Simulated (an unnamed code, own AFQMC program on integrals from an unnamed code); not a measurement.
# AlGeH₂ (doublet): quantum Monte Carlo beside coupled cluster at distance Ge1–Al2 = 2.514 Å, cc-pVDZ

How near does AFQMC come to the top of the ladder for AlGeH₂ (doublet)?

Program: unnamed code, Gaussian basis, and an in-house AFQMC program on its integrals; all values are calculated. Level of theory: cc-pVDZ, frozen cores. These are calculated values, not measurements.

To be run: PBE (unrestricted); r2SCAN (unrestricted); PBE0 (unrestricted); B3LYP (unrestricted); wB97M-V (unrestricted); B2PLYP (unrestricted); CCSD(T) on UHF; CCSDT(Q) on UHF; Phaseless AFQMC, CISD trial on UHF; Free-projection AFQMC, CISD trial on UHF; CCSD(T) on ROHF; CCSDT(Q) on ROHF; Phaseless AFQMC, CISD trial on ROHF; Free-projection AFQMC, CISD trial on ROHF.

3 further runs of the same task are left out: 1 for a known fault of the program, 2 that didn't finish.

## (1) The geometry

The geometry derives from a PBE0/def2-TZVP stationary point (not a proven minimum). One bond is set to the value named and the two fragments are kept rigid. No spin-orbit coupling is included. The filled d shell of Ge may be among the frozen orbitals whatever the setting's name suggests; the logs give the count.

4 atoms, charge 0, spin multiplicity 2.

Atoms are counted from 1 here; the program's logs count them from 0.

Bond lengths: Ge1–Al2 2.514 Å, Al2–H3 1.597 Å, Al2–H4 1.597 Å. Angles: Ge1–Al2–H3 120.6°, Ge1–Al2–H4 120.6°, H3–Al2–H4 118.8°.

## (2) PBE (unrestricted)

in.yaml

```yaml
crystal:
  periodic: [false, false, false]
  atoms:
    - {symbol: Ge, position_ang: [0.000000, 0.000000, 0.733436]}
    - {symbol: Al, position_ang: [0.000000, 0.000000, -1.780769]}
    - {symbol: H, position_ang: [0.000000, -1.374627, -2.593847]}
    - {symbol: H, position_ang: [0.000000, 1.374627, -2.593847]}
basis:
  gaussian: {orbitals: cc-pVDZ}
magnetization: {spin_polarized: true, initial_magnetization: 1}
hamiltonian: {xc: {name: PBE}}
output: {orbitals: {seedname: orbitals}}
```

Started as:

```bash
$ dft run in.yaml --threads 1 --pin off --events-out ev --progress --plain --max-ram 1382MiB
```

Output:

```text
Functional definition: PBE
  name "PBE"
  cite "Perdew, Burke & Ernzerhof, Phys. Rev. Lett. 77, 3865 (1996) doi:10.1103/PhysRevLett.77.3865"
  parent pbe
  parameter kappa = 0.804
  parameter beta = 0.06672455060314922
  exchange = pbe_x(kappa = kappa, mu = beta*pi^2/3)
  correlation = pbe_c(beta = beta)
595 factors; integrals over basis functions are off by at most 1.0e-3 eV
mean field evaluation 1: about -63131.0733 eV, gradient 1.1e1 eV
mean field evaluation 2: about -63121.0944 eV, gradient 3.0e1 eV
mean field evaluation 4: about -63132.2603 eV, gradient 1.5e0 eV
mean field evaluation 8: about -63132.2775 eV, gradient 2.3e-2 eV
mean field evaluation 16: about -63132.2775 eV, gradient 8.2e-5 eV
mean field evaluation 32: about -63131.8286 eV, gradient 2.5e-4 eV
mean field evaluation 64: about -63131.8587 eV, gradient 2.9e-3 eV
mean field evaluation 96: about -63132.0305 eV, gradient 2.5e0 eV
mean field evaluation 128: about -63131.2780 eV, gradient 1.8e-1 eV
mean field -63132.27753189 eV, -2320.0684067024 hartree, gradient 2.6e-6 eV, S^2 0.752255; 17 other end points of the search recorded, 0 dependent functions left out
reference -63132.27756839 eV, -2320.0684080435 hartree; 24, 23 occupied and 31, 32 virtual orbitals, 595 factors
Total energy: -63132.27756839 eV, -2320.0684080435 hartree
```

Wall time 14 s (1 thread of Arm Neoverse V2, shared host).

From the report: ⟨S²⟩ of the determinant 0.752 (pure doublet: 0.75).

## (3) r2SCAN (unrestricted)

Edit in.yaml of step 2 so:

```diff
@@ -10,3 +10,2 @@
 magnetization: {spin_polarized: true, initial_magnetization: 1}
-hamiltonian: {xc: {name: PBE}}
-output: {orbitals: {seedname: orbitals}}
+hamiltonian: {xc: {name: r2SCAN}}
```

Launched as before.

Output, shortened:

```text
Functional definition: r2SCAN
  name "r2SCAN"
  cite "Furness, Kaplan, Ning, Perdew & Sun, J. Phys. Chem. Lett. 11, 8208 (2020) doi:10.1021/acs.jpclett.0c02405"
  cite "Furness, Kaplan, Ning, Perdew & Sun, J. Phys. Chem. Lett. 11, 9248 (2020) doi:10.1021/acs.jpclett.0c03077"
  parent r2scan
[...]
595 factors; integrals over basis functions are off by at most 1.0e-3 eV
[...]
mean field -63143.52261706 eV, -2320.4816559602 hartree, gradient 1.4e-5 eV, S^2 0.999523; 20 other end points of the search recorded, 0 dependent functions left out
reference -63143.52263108 eV, -2320.4816564754 hartree; 24, 23 occupied and 31, 32 virtual orbitals, 595 factors
Total energy: -63143.52263108 eV, -2320.4816564754 hartree
```

It took 41 s on 1 thread of Arm Neoverse V2, shared host.

From the report: ⟨S²⟩ of the determinant 1.000 (pure doublet: 0.75).

## (4) PBE0 (unrestricted)

Edit in.yaml of step 3 so:

```diff
@@ -10,2 +10,3 @@
 magnetization: {spin_polarized: true, initial_magnetization: 1}
-hamiltonian: {xc: {name: r2SCAN}}
+hamiltonian: {xc: {name: PBE0}}
+output: {orbitals: {seedname: orbitals}}
```

Same command.

Output, shortened:

```text
Functional definition: PBE0
  name "PBE0"
  cite "Adamo & Barone, J. Chem. Phys. 110, 6158 (1999) doi:10.1063/1.478522"
  cite "Perdew, Burke & Ernzerhof, Phys. Rev. Lett. 77, 3865 (1996) doi:10.1103/PhysRevLett.77.3865"
  parent pbe
[...]
595 factors; integrals over basis functions are off by at most 1.0e-3 eV
[...]
mean field -63134.43093216 eV, -2320.1475427027 hartree, gradient 3.6e-6 eV, S^2 0.752831; 4 other end points of the search recorded, 0 dependent functions left out
reference -63134.43095980 eV, -2320.1475437182 hartree; 24, 23 occupied and 31, 32 virtual orbitals, 595 factors
Total energy: -63134.43095980 eV, -2320.1475437182 hartree
```

Wall time 3.9 s (1 thread of Arm Neoverse V2, shared host).

From the report: ⟨S²⟩ of the determinant 0.753 (pure doublet: 0.75).

## (5) B3LYP (unrestricted)

Edit in.yaml of step 4 so:

```diff
@@ -10,3 +10,2 @@
 magnetization: {spin_polarized: true, initial_magnetization: 1}
-hamiltonian: {xc: {name: PBE0}}
-output: {orbitals: {seedname: orbitals}}
+hamiltonian: {xc: {name: B3LYP}}
```

Same command.

Output, shortened:

```text
Functional definition: B3LYP
  name "B3LYP"
  cite "Stephens, Devlin, Chabalowski & Frisch, J. Phys. Chem. 98, 11623 (1994) doi:10.1021/j100096a001"
  cite "Becke, Phys. Rev. A 38, 3098 (1988) doi:10.1103/PhysRevA.38.3098"
  cite "Lee, Yang & Parr, Phys. Rev. B 37, 785 (1988) doi:10.1103/PhysRevB.37.785"
  cite "Vosko, Wilk & Nusair, Can. J. Phys. 58, 1200 (1980) doi:10.1139/p80-159"
[...]
595 factors; integrals over basis functions are off by at most 1.0e-3 eV
[...]
mean field -63146.72299857 eV, -2320.5992678114 hartree, gradient 6.8e-6 eV, S^2 0.751743; 7 other end points of the search recorded, 0 dependent functions left out
reference -63146.72322162 eV, -2320.5992760082 hartree; 24, 23 occupied and 31, 32 virtual orbitals, 595 factors
Total energy: -63146.72322162 eV, -2320.5992760082 hartree
```

Wall time 6 s (1 thread of Arm Neoverse V2, shared host).

From the report: ⟨S²⟩ of the determinant 0.752 (pure doublet: 0.75).

## (6) wB97M-V (unrestricted)

Edit in.yaml of step 5 so:

```diff
@@ -10,2 +10,3 @@
 magnetization: {spin_polarized: true, initial_magnetization: 1}
-hamiltonian: {xc: {name: B3LYP}}
+hamiltonian: {xc: {name: wB97M-V}}
+output: {orbitals: {seedname: orbitals}}
```

Launched as before.

Output, shortened:

```text
Functional definition: wB97M-V
  name "wB97M-V"
  cite "Mardirossian & Head-Gordon, J. Chem. Phys. 144, 214110 (2016) doi:10.1063/1.4952647"
  cite "Becke, J. Chem. Phys. 107, 8554 (1997) doi:10.1063/1.475007"
  cite "Vydrov & Van Voorhis, J. Chem. Phys. 133, 244103 (2010) doi:10.1063/1.3521275"
  # Of w^i u^j: cxij and so on, Table III.
[...]
  gx(w, u) = 1 - cx + cx01*u + cx10*w
  gss(w, u) = css00 + css04*u^4 + css10*w + css20*w^2 + css43*w^4*u^3
  gos(w, u) = cos00 + cos10*w + (cos20 + cos21*u)*w^2 + (cos60 + cos61*u)*w^6
[...]
      + integral(e_c_pw_mod_opposite_spin*gos(b97_w_opposite, b97_u_opposite)) + vv10(b, c)
595 factors; integrals over basis functions are off by at most 1.0e-3 eV
186 factors; integrals over basis functions are off by at most 6.1e-6 eV
[...]
mean field -63141.02268410 eV, -2320.3897851182 hartree, gradient 3.1e-6 eV, S^2 0.751888; 3 other end points of the search recorded, 0 dependent functions left out
reference -63141.02272618 eV, -2320.3897866647 hartree; 24, 23 occupied and 31, 32 virtual orbitals, 595 factors
Total energy: -63141.02272618 eV, -2320.3897866647 hartree
```

Wall time 16 s (1 thread of Arm Neoverse V2, shared host); peak memory 0.25 GiB.

From the report: ⟨S²⟩ of the determinant 0.752 (pure doublet: 0.75).

## (7) B2PLYP (unrestricted)

Edit in.yaml of step 6 so:

```diff
@@ -10,3 +10,3 @@
 magnetization: {spin_polarized: true, initial_magnetization: 1}
-hamiltonian: {xc: {name: wB97M-V}}
-output: {orbitals: {seedname: orbitals}}
+hamiltonian: {xc: {name: B2PLYP}}
+correlation: {electrons: outside_noble_gas}
```

Launched as before.

Output, shortened:

```text
Functional definition: B2PLYP
  name "B2PLYP"
  cite "Grimme, J. Chem. Phys. 124, 034108 (2006) doi:10.1063/1.2148954"
  cite "Becke, Phys. Rev. A 38, 3098 (1988) doi:10.1103/PhysRevA.38.3098"
  cite "Lee, Yang & Parr, Phys. Rev. B 37, 785 (1988) doi:10.1103/PhysRevB.37.785"
[...]
595 factors; integrals over basis functions are off by at most 1.0e-3 eV
[...]
mean field -63128.90703579 eV, -2319.9445432552 hartree, gradient 2.9e-6 eV, S^2 0.766814; 8 other end points of the search recorded, 0 dependent functions left out
19 core orbitals not correlated: weight in the atoms' cores, before any rotation towards them, 1.000 or more for the frozen orbitals, at most 0.000 for the correlated occupied ones
reference -63128.90717736 eV, -2319.9445484578 hartree; 5, 4 occupied and 31, 32 virtual orbitals, 595 factors
second order -4.14979202 eV of doubles, -0.00000000 eV of singles
Total energy: -63130.02762121 eV, -2319.9857240097 hartree
```

Wall time 9 s (1 thread of Arm Neoverse V2, shared host).

From the report: ⟨S²⟩ of the determinant 0.767 (pure doublet: 0.75).

## (8) CCSD(T) on UHF

Edit in.yaml of step 7 so:

```diff
@@ -10,3 +10,2 @@
 magnetization: {spin_polarized: true, initial_magnetization: 1}
-hamiltonian: {xc: {name: B2PLYP}}
-correlation: {electrons: outside_noble_gas}
+correlation: {method: ccsd_t, electrons: outside_noble_gas, hamiltonian_folder: ham}
```

Same command.

Output, shortened:

```text
Functional definition: HF
  name "HF"
  cite "Fock, Z. Phys. 61, 126 (1930) doi:10.1007/BF01340294"
  parent pbe
[...]
595 factors; integrals over basis functions are off by at most 1.0e-3 eV
[...]
mean field -63085.98329622 eV, -2318.3671249207 hartree, gradient 2.1e-6 eV, S^2 1.156632; 30 other end points of the search recorded, 0 dependent functions left out
determinant -63085.98329622 eV, -2318.3671249207 hartree, with singles and doubles -63090.07508963 eV, -2318.5174955549 hartree
determinant -63085.77836852 eV, -2318.3595939665 hartree, with singles and doubles -63089.73097795 eV, -2318.5048496840 hartree
determinant -63085.60062747 eV, -2318.3530621034 hartree, with singles and doubles -63089.77690962 eV, -2318.5065376417 hartree
determinant -63085.18656313 eV, -2318.3378455196 hartree, with singles and doubles -63089.13508607 eV, -2318.4829510613 hartree
[...]
determinant -63085.98329622 eV, -2318.3671249207 hartree, with singles and doubles -63090.11656551 eV, -2318.5190197657 hartree
determinant -63085.77836852 eV, -2318.3595939665 hartree, with singles and doubles -63089.75811375 eV, -2318.5058469063 hartree
determinant -63085.60062747 eV, -2318.3530621034 hartree, with singles and doubles -63089.77710680 eV, -2318.5065448879 hartree
determinant -63085.91575721 eV, -2318.3646429080 hartree, with singles and doubles -63090.13010419 eV, -2318.5195173027 hartree
19 core orbitals not correlated: weight in the atoms' cores, before any rotation towards them, 1.000 or more for the frozen orbitals, at most 0.000 for the correlated occupied ones
reference -63085.98329622 eV, -2318.3671249207 hartree; 5, 4 occupied and 31, 32 virtual orbitals, 595 factors
second order -3.04165982 eV of doubles, -0.00000000 eV of singles
cycle   1  -4.13327202 eV  change   -2.7e-6 eV  update   2.4e-6
perturbative correction -0.10754310 eV, -0.0039521359 hartree
Total energy: -63090.22411133 eV, -2318.5229720016 hartree
```

It took 25 s on 1 thread of Arm Neoverse V2, shared host.

From the report: ⟨S²⟩ of the determinant 1.157 (pure doublet: 0.75); correlation -4.2408 eV; T1 0.088; largest double amplitude 0.08.

This run also writes the integrals to the folder ham.

## (9) CCSDT(Q) on UHF

Edit in.yaml of step 8 so:

```diff
@@ -10,2 +10,2 @@
 magnetization: {spin_polarized: true, initial_magnetization: 1}
-correlation: {method: ccsd_t, electrons: outside_noble_gas, hamiltonian_folder: ham}
+correlation: {method: ccsdt_q, electrons: outside_noble_gas}
```

Same command.

Output, shortened:

```text
Functional definition: HF
  name "HF"
  cite "Fock, Z. Phys. 61, 126 (1930) doi:10.1007/BF01340294"
  parent pbe
[...]
1050 factors; integrals over basis functions are off by at most 2.1e-7 eV
[...]
mean field -63085.98334335 eV, -2318.3671266528 hartree, gradient 2.2e-6 eV, S^2 1.156635; 30 other end points of the search recorded, 0 dependent functions left out
determinant -63085.98334335 eV, -2318.3671266528 hartree, with singles and doubles -63090.07513326 eV, -2318.5174971585 hartree
determinant -63085.77841674 eV, -2318.3595957387 hartree, with singles and doubles -63089.73102332 eV, -2318.5048513512 hartree
determinant -63085.60067149 eV, -2318.3530637213 hartree, with singles and doubles -63089.77695575 eV, -2318.5065393371 hartree
determinant -63085.18661425 eV, -2318.3378473983 hartree, with singles and doubles -63089.13513273 eV, -2318.4829527762 hartree
[...]
determinant -63085.77841674 eV, -2318.3595957387 hartree, with singles and doubles -63089.75815712 eV, -2318.5058485001 hartree
determinant -63085.60067149 eV, -2318.3530637213 hartree, with singles and doubles -63089.77715302 eV, -2318.5065465866 hartree
determinant -63085.91580341 eV, -2318.3646446058 hartree, with singles and doubles -63090.13014937 eV, -2318.5195189633 hartree
19 core orbitals not correlated: weight in the atoms' cores, before any rotation towards them, 1.000 or more for the frozen orbitals, at most 0.000 for the correlated occupied ones
reference -63085.98334335 eV, -2318.3671266528 hartree; 5, 4 occupied and 31, 32 virtual orbitals, 1050 factors
second order -3.04169561 eV of doubles, -0.00000000 eV of singles
cycle   1  -3.71348573 eV  change   -6.7e-1 eV  update   8.3e-2
[...]
cycle  38  -4.27657699 eV  change   -2.7e-7 eV  update   2.0e-7
perturbative correction -0.00630671 eV, -0.0002317674 hartree
Total energy: -63090.26622706 eV, -2318.5245197260 hartree
```

Wall time 44 s (1 thread of Arm Neoverse V2, shared host); peak memory 0.26 GiB.

From the report: ⟨S²⟩ of the determinant 1.157 (pure doublet: 0.75); correlation -4.2829 eV; T1 0.100; largest double amplitude 0.10.

## (10) Phaseless AFQMC, CISD trial on UHF

It reads the integrals that the CCSD(T) run on this determinant wrote.

Started as:

```bash
$ afqmc ham --method phaseless --trial cisd --walkers 60 --populations 1 --least-time 40 --time-step 0.005 --steps-per-block 50 --equilibration-blocks 28 --max-blocks 300 --target-error 0.00036 --factor-cut 1e-05 --start spin_pure --seed 3371 --release-times 0.24,0.51,0.99,1.62,2.4 --release-step 0.03 --release-every 4 --taylor-order 6
```

Output:

```text
orbitals 36  electrons 5 4  factors 271 of 595
reference energy -2318.36712492 Eh
CCSD correlation -0.15189477 Eh in 19 cycles, weight of the determinant in the CISD state 0.7684
energy of the start -2318.500886 Eh
 block  time / (1/Eh)  mean weight  energy / Eh
     1     0.250  1.0009  -2318.505573
     2     0.500  1.0013  -2318.509471
     3     0.750  1.0005  -2318.513757
     4     1.000  0.9998  -2318.515794
     5     1.250  1.0004  -2318.516238
     6     1.500  0.9997  -2318.516692
     7     1.750  0.9997  -2318.517356
     8     2.000  0.9991  -2318.518734
     9     2.250  0.9975  -2318.521060
    10     2.500  1.0006  -2318.521796
    17     4.250  1.0006  -2318.522453
    25     6.250  0.9992  -2318.523357
    33     8.250  0.9985  -2318.522437
    41    10.250  1.0002  -2318.524346
    49    12.250  1.0004  -2318.525025
    57    14.250  0.9991  -2318.523861
    65    16.250  0.9995  -2318.522237
    73    18.250  0.9996  -2318.526960
    81    20.250  1.0001  -2318.529400
    89    22.250  1.0004  -2318.526471
    97    24.250  1.0007  -2318.529754
   105    26.250  1.0003  -2318.522809
   113    28.250  1.0002  -2318.525536
   121    30.250  1.0002  -2318.522549
   129    32.250  1.0008  -2318.529593
   137    34.250  1.0005  -2318.521724
   145    36.250  0.9997  -2318.525782
   153    38.250  1.0008  -2318.528608
   161    40.250  1.0010  -2318.524859
   169    42.250  0.9981  -2318.526542
   177    44.250  1.0017  -2318.519430
   185    46.250  0.9999  -2318.521007
   193    48.250  0.9998  -2318.517952
   201    50.250  0.9993  -2318.526828
   209    52.250  1.0008  -2318.526969
   217    54.250  1.0019  -2318.525123
   225    56.250  1.0014  -2318.520205
   233    58.250  0.9904  -2318.518782
   241    60.250  1.0002  -2318.521703
   249    62.250  1.0006  -2318.523143
   257    64.250  0.9995  -2318.525918
   265    66.250  1.0017  -2318.511844
   273    68.250  0.9994  -2318.519678
   281    70.250  1.0007  -2318.518782
   289    72.250  1.0006  -2318.521627
   297    74.250  0.9994  -2318.522801
   305    76.250  1.0008  -2318.525007
   313    78.250  1.0008  -2318.523519
   321    80.250  0.9993  -2318.537694
blocks merged  error / Eh  count
     1  0.000241  300
     2  0.000296  150
     4  0.000352  75
     8  0.000380  37
    16  0.000489  18
    32  0.000597  9
released: time / (1/Eh)  energy / Eh  error  mean overlap
  0.24  -2318.524456  0.000387  1.0008
  0.51  -2318.523875  0.000317  1.0025
  0.99  -2318.524117  0.000317  1.0145
  1.62  -2318.524683  0.000476  1.0192
  2.40  -2318.524716  0.000758  1.0100
energy -2318.524571 +/- 0.000489 Eh
```

Energy -63090.2676 ± 0.0133 eV. The run doesn't count as converged. Caveats: constraint bias not in the error; error not settled; halves of the run differ. The error still grows with block length (0.0103 to 0.0162 eV), so the bar may be too small.

## (11) Free-projection AFQMC, CISD trial on UHF

It reads the integrals that the CCSD(T) run on this determinant wrote.

Started as:

```bash
$ afqmc ham --method free --trial cisd --walkers 60 --time-step 0.03 --max-blocks 80 --target-error 0.00036 --factor-cut 1e-05 --seed 2562 --times 0,0.3,0.6,1.2,1.8,2.4,3.6,4.8,6 --taylor-order 8
```

Output:

```text
orbitals 36  electrons 5 4  factors 271 of 595
reference energy -2318.36712492 Eh
CCSD correlation -0.15189477 Eh in 19 cycles, weight of the determinant in the CISD state 0.7684
repeat  energy at the last time / Eh  error
    10  -2318.525269  0.002037
    20  -2318.525503  0.001326
    30  -2318.525113  0.001100
    40  -2318.524172  0.001028
    50  -2318.524389  0.000949
    60  -2318.524093  0.000782
    70  -2318.524241  0.000729
    80  -2318.524068  0.000647
time / (1/Eh)  energy / Eh  error  mean overlap
  0.00  -2318.519138  0.000136  1.3026
  0.30  -2318.521179  0.000155  1.3013
  0.60  -2318.522236  0.000165  1.2926
  1.20  -2318.523487  0.000242  1.2865
  1.80  -2318.524159  0.000305  1.2741
  2.40  -2318.524092  0.000317  1.2828
  3.60  -2318.524717  0.000449  1.2564
  4.80  -2318.523659  0.000461  1.3041
  6.00  -2318.524068  0.000647  1.3609
energy -2318.524068 +/- 0.000647 Eh
```

Energy -63090.2539 ± 0.0176 eV. Caveats: remainder of the start not in the error; start is not spin pure; error above the target.

## (12) CCSD(T) on ROHF

Edit in.yaml of step 9 so:

```diff
@@ -9,3 +9,3 @@
   gaussian: {orbitals: cc-pVDZ}
-magnetization: {spin_polarized: true, initial_magnetization: 1}
-correlation: {method: ccsdt_q, electrons: outside_noble_gas}
+magnetization: {spin_polarized: false, initial_magnetization: 1}
+correlation: {method: ccsd_t, electrons: outside_noble_gas, hamiltonian_folder: ham}
```

Started as:

```bash
$ dft run in.yaml --threads 1 --pin off --events-out ev --progress --plain --max-ram 1382MiB
```

Output, shortened:

```text
Functional definition: HF
  name "HF"
  cite "Fock, Z. Phys. 61, 126 (1930) doi:10.1007/BF01340294"
  parent pbe
[...]
595 factors; integrals over basis functions are off by at most 1.0e-3 eV
[...]
mean field -63085.84165687 eV, -2318.3619197708 hartree, gradient 1.3e-6 eV, S^2 0.750000; 10 other end points of the search recorded, 0 dependent functions left out
[...]
determinant -63085.84165687 eV, -2318.3619197708 hartree, with singles and doubles -63090.12579738 eV, -2318.5193590305 hartree
determinant -63085.51366663 eV, -2318.3498663516 hartree, with singles and doubles -63089.77158122 eV, -2318.5063418267 hartree
determinant -63084.36003106 eV, -2318.3074710264 hartree, with singles and doubles -63088.81775894 eV, -2318.4712895047 hartree
determinant -63083.45201474 eV, -2318.2741020420 hartree, with singles and doubles -63087.83304127 eV, -2318.4351017976 hartree
determinant -63085.84165687 eV, -2318.3619197708 hartree, with singles and doubles -63090.12579883 eV, -2318.5193590837 hartree
determinant -63085.51366663 eV, -2318.3498663516 hartree, with singles and doubles -63089.77185963 eV, -2318.5063520580 hartree
[...]
19 core orbitals not correlated: weight in the atoms' cores, before any rotation towards them, 1.000 or more for the frozen orbitals, at most 0.000 for the correlated occupied ones
reference -63085.84165687 eV, -2318.3619197708 hartree; 5, 4 occupied and 31, 32 virtual orbitals, 595 factors
second order -3.24915977 eV of doubles, -0.04455921 eV of singles
cycle   1  -4.28414234 eV  change   -3.9e-7 eV  update   1.8e-6
perturbative correction -0.10499717 eV, -0.0038585748 hartree
Total energy: -63090.23079638 eV, -2318.5232176727 hartree
```

It took 9.5 s on 1 thread of Arm Neoverse V2, shared host.

From the report: correlation -4.3891 eV; T1 0.020; largest double amplitude 0.07.

This run also writes the integrals to the folder ham.

(Part 1 of 2 ends here.)
